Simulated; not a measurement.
# Co⁺ in [Ar] 3d8: an all-electron calculation

Aim: the levels, the sizes of the orbitals and the parts of the energy of the cobalt ion Co+.

Program: a radial shooting solver on a logarithmic mesh, Libxc functionals. Level of theory: scalar-relativistic Kohn-Sham, r2SCAN, spin-unpolarised, spherical densities, finite nucleus. These are calculated values, not measurements, unless marked.

### 1 The atom as given

```
element            : cobalt (Z = 27)
charge             : +1
electrons          : 26
configuration      : [Ar] 3d8
nuclear rms radius : 3.7875 fm
```

Outer shells as boxes (Hund's rule):

Co⁺
```
[Ar] core
3d [↑↓][↑↓][↑↓][↑ ][↑ ]
```

### 2 The run

The run's settings:

```text
Z 27
configuration [Ar] 3d8 4s0 4p0 4d0 4f0
relativity scalar-relativistic
functional r2scan,r2scan
spin unpolarised
nucleus finite rms 3.7875 fm
c 137.035999084
```

**Question.** What will this run give?

The runs gave:

| quantity | value |
| --- | --- |
| total energy | -1393.11172 hartree |
| exchange-correlation share of it | 4.28 % |
| −T/E | 1.0129 |
| highest occupied level | 3d, -12.130 eV |
| most extended occupied level | 3d, <r> = 1.13 bohr |
| radius at density 0.001 e/bohr³ | 3.41 bohr |
| maxima of the radial density | 3 |
| ionisation energy, NIST | 17.084 (exp.) eV |

**Reading.** The radial density shows 3 maxima for 3 occupied principal shells. −T/E is 1.013: with relativity the kinetic term as defined here no longer equals −E. The top level binds by 12.130 eV, 71 % of the NIST ionisation energy of 17.084 eV; the potential of a semilocal functional falls off too fast, so its top eigenvalue is too shallow. Spin polarisation and multiplet splitting are left out.

**Sources of the measured values.**

NIST reports: ionisation energy of Co⁺ 17.0844 eV.

Run time: the run behind this took 0.1 s (wall time) on one thread (processor not recorded).
